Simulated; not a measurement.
# Al3Au under changes of volume

One of the cells (16.640 Å³/atom); the others are scaled copies at fixed shape and fractional positions:

```
CELL_PARAMETERS angstrom
-2.02533 2.02533 4.05660
2.02533 -2.02533 4.05660
2.02533 2.02533 -4.05660
ATOMIC_POSITIONS crystal
Au 0.00000 0.00000 0.00000
Al 0.50000 0.50000 0.00000
Al 0.25000 0.75000 0.50000
Al 0.75000 0.25000 0.50000
```

The cell comes from a database or a generator and needn't be the stable form of this composition.

* Program: an electronic-structure code
* Functional: r2SCAN
* Potentials or basis: all-electron LAPW, scalar-relativistic
* Basis error allowed: 0.002 eV/atom
* k mesh: 9 × 9 × 9
* Occupations: fermi-dirac, width 0.05 eV
* Spin: no spin polarisation

```csv
volume (Å³/atom),energy over the lowest point (meV/atom),pressure (GPa)
15.642,6.38,4.1
15.974,?,?
16.307,0.00,-0.7
16.640,3.75,-2.7
16.973,11.42,-4.5
17.306,22.59,-6.1
17.638,36.82,-7.5
```

Problem. What does the run at 15.974 Å³/atom give?

Solution. Energy over the lowest point 0.68 meV/atom; pressure 1.5 GPa.

Worked out: A Birch-Murnaghan fit of order 3 (a polynomial in V^(-2/3)) to the other rows has its minimum at 16.19 Å³/atom with B0 = V·E''(V) = 108 GPa and B' = 4.8 at fixed shape and positions, which overstates the stiffness. It gives 0.70 meV/atom at 15.974 Å³/atom, against the run's 0.68, and -dE/dV = 1.5 GPa, against 1.5.

Energies are extrapolated to zero smearing.

Cost: 7 timed runs behind this (r2SCAN single point; inputs of 4 atoms) took 22 to 23 s of wall time each (median 23 s), on 2 threads of Arm Neoverse V1. Launch command: `dft run input.yaml --threads 2 --pin off --max-ram 8192MiB --backend cpu --events-out ev --progress --plain --runs-dir out`. The hosts were shared, and the program was a development build.
